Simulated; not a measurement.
# C2H3ClFNSi: one molecule under many settings

Aim: run C2H3ClFNSi under a spread of inputs, and see what each costs and gives.

The runs use an electronic-structure code, Gaussian basis; the settings change from run to run.

## 1. The relaxed structure

The geometry comes from an earlier relaxation with PBE0-D4 in a triple-zeta def2 set; it is a stationary point, not always the lowest conformer.

SMILES `C[Si](F)(Cl)C#N`, 9 atoms, charge 0, spin multiplicity 1.

Atoms are counted from 1 here; the program's logs count them from 0.

Bond lengths: C1–Si2 1.833 Å, C1–H7 1.093 Å, C1–H8 1.092 Å, C1–H9 1.092 Å, Si2–F3 1.583 Å, Si2–Cl4 2.026 Å, Si2–C5 1.846 Å, C5–N6 1.151 Å. Angles: Si2–C1–H7 110.2°, Si2–C1–H8 110.3°, Si2–C1–H9 110.3°, H7–C1–H8 108.6°, H7–C1–H9 108.8°, H8–C1–H9 108.6°, C1–Si2–F3 111.3°, C1–Si2–Cl4 112.6°, C1–Si2–C5 110.9°, F3–Si2–Cl4 108.6°, F3–Si2–C5 106.0°, Cl4–Si2–C5 107.1°, Si2–C5–N6 177.3°.

Coordinates:

```mol
C2H3ClFNSi
  3D, bonds by distance, orders not assigned

  9  8  0  0  0  0  0  0  0  0999 V2000
   -0.4260   -0.8876    0.8037 C   0  0
    0.4775    0.0261   -0.5028 Si  0  0
    2.0432   -0.0476   -0.2794 F   0  0
    0.0590   -0.6572   -2.3637 Cl  0  0
    0.0424    1.8196   -0.4734 C   0  0
   -0.2689    2.9268   -0.4209 N   0  0
   -0.1734   -0.4856    1.7877 H   0  0
   -1.5037   -0.7939    0.6545 H   0  0
   -0.1616   -1.9469    0.7773 H   0  0
  1  2  8  0
  2  3  8  0
  2  4  8  0
  2  5  8  0
  5  6  8  0
  1  7  8  0
  1  8  8  0
  1  9  8  0
M  END
```

## 2. B2GP-PLYP/ANO-RCC-VTZP

This run has multiplicity 3.

File in.yaml:

```yaml
crystal:
  periodic: [false, false, false]
  atoms:
    - {symbol: C, position_ang: [-0.426014, -0.887596, 0.803718]}
    - {symbol: Si, position_ang: [0.477488, 0.026140, -0.502830]}
    - {symbol: F, position_ang: [2.043240, -0.047591, -0.279431]}
    - {symbol: Cl, position_ang: [0.058982, -0.657193, -2.363688]}
    - {symbol: C, position_ang: [0.042417, 1.819642, -0.473438]}
    - {symbol: N, position_ang: [-0.268925, 2.926751, -0.420912]}
    - {symbol: H, position_ang: [-0.173418, -0.485612, 1.787678]}
    - {symbol: H, position_ang: [-1.503686, -0.793936, 0.654476]}
    - {symbol: H, position_ang: [-0.161585, -1.946905, 0.777327]}
basis:
  gaussian: {orbitals: ANO-RCC-VTZP}
magnetization: {spin_polarized: true, initial_magnetization: 2}
hamiltonian: {xc: {name: B2GP-PLYP}}
output: {forces: true}
```

Started as:

```sh
> dft run in.yaml --threads 2 --pin off --events-out ev --progress --plain --max-ram 32768MiB --backend cpu
```

What it wrote, cut to the lines that bear on the results:

```text
Functional definition: B2GP-PLYP
  name "B2GP-PLYP"
  cite "Karton, Tarnopolsky, Lamère, Schatz & Martin, J. Phys. Chem. A 112, 12868 (2008) doi:10.1021/jp801805p"
  cite "Becke, Phys. Rev. A 38, 3098 (1988) doi:10.1103/PhysRevA.38.3098"
  cite "Lee, Yang & Parr, Phys. Rev. B 37, 785 (1988) doi:10.1103/PhysRevB.37.785"
[...]
1374 factors; integrals over basis functions are off by at most 1.2e-3 eV
[...]
mean field -26764.42562233 eV, -983.5745000414 hartree, gradient 2.7e-8 eV, S^2 2.010068; 6 other end points of the search recorded, 0 dependent functions left out
14 core orbitals not correlated: weight in the atoms' cores, before any rotation towards them, 1.000 or more for the frozen orbitals, at most 0.000 for the correlated occupied ones
reference -26764.42577486 eV, -983.5745056468 hartree; 18, 16 occupied and 198, 200 virtual orbitals, 1374 factors
second order -31.06261468 eV of doubles, -0.00000000 eV of singles
[...]
Total energy: -26775.60831615 eV, -983.9854564592 hartree
Relativity: scalar
Atom 0 at    -0.426014    -0.887596     0.803718 Å, force    -0.124835    -0.084347     0.228464 eV/Å
Atom 1 at     0.477488     0.026140    -0.502830 Å, force    -0.673781     1.367830     0.158601 eV/Å
Atom 2 at     2.043240    -0.047591    -0.279431 Å, force     0.535629    -0.375696    -0.063409 eV/Å
Atom 3 at     0.058982    -0.657193    -2.363688 Å, force     0.108339    -0.209300    -0.359746 eV/Å
Atom 4 at     0.042417     1.819642    -0.473438 Å, force     3.932090   -14.396392    -0.442785 eV/Å
Atom 5 at    -0.268925     2.926751    -0.420912 Å, force    -3.893876    13.700054     0.541663 eV/Å
Atom 6 at    -0.173418    -0.485612     1.787678 Å, force    -0.038759    -0.106537    -0.125378 eV/Å
Atom 7 at    -1.503686    -0.793936     0.654476 Å, force     0.184192    -0.050957     0.026817 eV/Å
Atom 8 at    -0.161585    -1.946905     0.777327 Å, force    -0.028998     0.155346     0.035772 eV/Å
Dipole moment:    -0.214597    -0.366737     0.278758 e Å
```

Wall time 2.9 min (2 threads of AMD EPYC 7R13, shared host); peak memory 1.4 GiB.

Largest force 14.930 eV/Å, dipole 2.44 D, ⟨S²⟩ 2.010.

## 3. wB97X/def2-mTZVP

This run has density fitting with def2-universal-jkfit, a point charge of 1.00 e beside it.

Changes to in.yaml since step 2:

```diff
@@ -13,5 +13,4 @@
 basis:
-  gaussian: {orbitals: ANO-RCC-VTZP}
-magnetization: {spin_polarized: true, initial_magnetization: 2}
-hamiltonian: {xc: {name: B2GP-PLYP}}
+  gaussian: {orbitals: def2-mTZVP, fitting: {mean_field: def2-universal-jkfit}, point_charges: [{charge: 1.00, position_ang: [5.509, -0.090, -0.320]}]}
+hamiltonian: {xc: {name: wB97X}}
 output: {forces: true}
```

Same command.

What it wrote, cut to the lines that bear on the results:

```text
Functional definition: wB97X
  name "wB97X"
  cite "Chai & Head-Gordon, J. Chem. Phys. 128, 084106 (2008) doi:10.1063/1.2834918"
  cite "Becke, J. Chem. Phys. 107, 8554 (1997) doi:10.1063/1.475007"
[...]
  # The coefficients of nought are those of the uniform gas.
[...]
      + exact_x_lr(omega)
[...]
      + integral(e_c_pw_opposite_spin*poly(b97_u_opposite, 1, cos1, cos2, cos3, cos4))
614 factors; integrals over basis functions are off by at most 1.6e0 eV
614 factors; integrals over basis functions are off by at most 4.0e-7 eV
[...]
mean field -26734.36097849 eV, -982.4696447588 hartree, gradient 3.0e-5 eV, S^2 0.000000; 0 other end points of the search recorded, 0 dependent functions left out
[...]
reference -26734.36094591 eV, -982.4696435614 hartree; 31, 31 occupied and 98, 98 virtual orbitals, 614 factors
Total energy: -26734.36094591 eV, -982.4696435614 hartree
Atom 0 at    -0.426014    -0.887596     0.803718 Å, force     0.225852     0.003529    -0.035097 eV/Å
Atom 1 at     0.477488     0.026140    -0.502830 Å, force    -1.684645     0.119610    -0.153022 eV/Å
Atom 2 at     2.043240    -0.047591    -0.279431 Å, force     1.446287    -0.054369     0.138861 eV/Å
Atom 3 at     0.058982    -0.657193    -2.363688 Å, force     0.141000    -0.053703    -0.071706 eV/Å
Atom 4 at     0.042417     1.819642    -0.473438 Å, force     0.111768     0.071207     0.018402 eV/Å
Atom 5 at    -0.268925     2.926751    -0.420912 Å, force     0.046039    -0.019757    -0.003349 eV/Å
Atom 6 at    -0.173418    -0.485612     1.787678 Å, force    -0.087163    -0.067851     0.007035 eV/Å
Atom 7 at    -1.503686    -0.793936     0.654476 Å, force     0.051232    -0.030251     0.041319 eV/Å
Atom 8 at    -0.161585    -1.946905     0.777327 Å, force    -0.097990     0.007525     0.071878 eV/Å
Dipole moment:    -0.399193    -0.627459     0.282469 e Å
```

Wall time 5.5 s (2 threads of AMD EPYC 7R13, shared host).

Largest force 1.696 eV/Å, dipole 3.82 D.

## 4. B97/aug-cc-pVTZ

Options: atoms shaken by 0.15 Å, relativity set to none, the search for lower states set to full.

File in.yaml:

```yaml
crystal:
  periodic: [false, false, false]
  atoms:
    - {symbol: C, position_ang: [-0.551446, -1.071441, 0.947892]}
    - {symbol: Si, position_ang: [0.571604, 0.176390, -0.548517]}
    - {symbol: F, position_ang: [2.204204, -0.011632, -0.293251]}
    - {symbol: Cl, position_ang: [0.193748, -0.675837, -2.381918]}
    - {symbol: C, position_ang: [-0.099124, 1.849548, -0.534720]}
    - {symbol: N, position_ang: [-0.399477, 3.242678, -0.444674]}
    - {symbol: H, position_ang: [-0.423324, -0.517402, 1.834821]}
    - {symbol: H, position_ang: [-1.399723, -0.789682, 0.575594]}
    - {symbol: H, position_ang: [-0.260123, -1.570587, 0.818879]}
basis:
  gaussian: {orbitals: aug-cc-pVTZ}
hamiltonian: {xc: {name: B97}, pseudopotentials: {relativity: none}}
scf: {lower_state_search: full}
output: {forces: true}
```

Started as:

```sh
> dft run in.yaml --threads 2 --pin off --events-out ev --progress --plain --max-ram 32768MiB --backend cuda --devices 0, --max-vram 18GiB
```

What it wrote, cut to the lines that bear on the results:

```text
Functional definition: B97
  name "B97"
  cite "Becke, J. Chem. Phys. 107, 8554 (1997) doi:10.1063/1.475007"
[...]
      + integral(e_c_pw_opposite_spin*poly(b97_u_opposite, cos0, cos1, cos2))
1705 factors; their error is unknown
[...]
mean field -26714.39342464 eV, -981.7358506892 hartree, gradient 3.1e-5 eV, S^2 0.000000; 0 other end points of the search recorded, 0 dependent functions left out
[...]
reference -26714.39347124 eV, -981.7358524017 hartree; 31, 31 occupied and 322, 322 virtual orbitals, 1705 factors
Total energy: -26714.39347124 eV, -981.7358524017 hartree
Atom 0 at    -0.551446    -1.071441     0.947892 Å, force   -38.464115    79.397104    18.198883 eV/Å
Atom 1 at     0.571604     0.176390    -0.548517 Å, force     0.357975    -3.369161     2.042257 eV/Å
Atom 2 at     2.204204    -0.011632    -0.293251 Å, force    -1.699003     0.723615    -0.258900 eV/Å
Atom 3 at     0.193748    -0.675837    -2.381918 Å, force     0.033681     0.222151    -0.001117 eV/Å
Atom 4 at    -0.099124     1.849548    -0.534720 Å, force    -2.647958    14.661311     0.744437 eV/Å
Atom 5 at    -0.399477     3.242678    -0.444674 Å, force     2.799470   -13.630696    -0.824030 eV/Å
Atom 6 at    -0.423324    -0.517402     1.834821 Å, force     0.482360    -0.110479     1.189574 eV/Å
Atom 7 at    -1.399723    -0.789682     0.575594 Å, force    -5.116619     0.431150    -2.029493 eV/Å
Atom 8 at    -0.260123    -1.570587     0.818879 Å, force    44.254210   -78.324995   -19.061611 eV/Å
Dipole moment:    -0.150533    -0.397714     0.172676 e Å
```

Run time: 6.5 s. Hardware: 1 × H100 (card shared with other runs) with 2 threads of AMD EPYC 7R13, shared host; peak host memory 0.94 GiB.

Largest force 91.960 eV/Å, dipole 2.20 D.

## 5. PBE0/6-31++G**

Options: high accuracy.

File in.yaml:

```yaml
crystal:
  periodic: [false, false, false]
  atoms:
    - {symbol: C, position_ang: [-0.426014, -0.887596, 0.803718]}
    - {symbol: Si, position_ang: [0.477488, 0.026140, -0.502830]}
    - {symbol: F, position_ang: [2.043240, -0.047591, -0.279431]}
    - {symbol: Cl, position_ang: [0.058982, -0.657193, -2.363688]}
    - {symbol: C, position_ang: [0.042417, 1.819642, -0.473438]}
    - {symbol: N, position_ang: [-0.268925, 2.926751, -0.420912]}
    - {symbol: H, position_ang: [-0.173418, -0.485612, 1.787678]}
    - {symbol: H, position_ang: [-1.503686, -0.793936, 0.654476]}
    - {symbol: H, position_ang: [-0.161585, -1.946905, 0.777327]}
basis:
  gaussian: {orbitals: "6-31++G**"}
hamiltonian: {xc: {name: PBE0}}
accuracy: high
output: {forces: true}
```

Started as:

```sh
> dft run in.yaml --threads 2 --pin off --events-out ev --progress --plain --max-ram 32768MiB --backend cpu
```

What it wrote, cut to the lines that bear on the results:

```text
Functional definition: PBE0
  name "PBE0"
  cite "Adamo & Barone, J. Chem. Phys. 110, 6158 (1999) doi:10.1063/1.478522"
  cite "Perdew, Burke & Ernzerhof, Phys. Rev. Lett. 77, 3865 (1996) doi:10.1103/PhysRevLett.77.3865"
  parent pbe
[...]
2877 factors; integrals over basis functions are off by at most 3.7e-9 eV
[...]
mean field -26718.35330728 eV, -981.8813736922 hartree, gradient 5.0e-8 eV, S^2 0.000000; 0 other end points of the search recorded, 0 dependent functions left out
[...]
reference -26718.35331300 eV, -981.8813739024 hartree; 31, 31 occupied and 109, 109 virtual orbitals, 2877 factors
Total energy: -26718.35331300 eV, -981.8813739024 hartree
Atom 0 at    -0.426014    -0.887596     0.803718 Å, force    -0.053703    -0.060938     0.053157 eV/Å
Atom 1 at     0.477488     0.026140    -0.502830 Å, force    -0.697419     0.150825    -0.017710 eV/Å
Atom 2 at     2.043240    -0.047591    -0.279431 Å, force     0.880861    -0.051431     0.112518 eV/Å
Atom 3 at     0.058982    -0.657193    -2.363688 Å, force    -0.044395    -0.105993    -0.248175 eV/Å
Atom 4 at     0.042417     1.819642    -0.473438 Å, force     0.327239    -1.119775    -0.059040 eV/Å
Atom 5 at    -0.268925     2.926751    -0.420912 Å, force    -0.352406     1.255840     0.060914 eV/Å
Atom 6 at    -0.173418    -0.485612     1.787678 Å, force     0.011063     0.014680     0.069814 eV/Å
Atom 7 at    -1.503686    -0.793936     0.654476 Å, force    -0.078504    -0.008375     0.011024 eV/Å
Atom 8 at    -0.161585    -1.946905     0.777327 Å, force     0.007264    -0.074833     0.017497 eV/Å
Dipole moment:    -0.168354    -0.669296     0.312537 e Å
```

Run time: 11 s. Hardware: 2 threads of AMD EPYC 7R13, shared host; peak memory 0.7 GiB.

Largest force 1.306 eV/Å, dipole 3.64 D.

(Continued in part 2 of 2.)
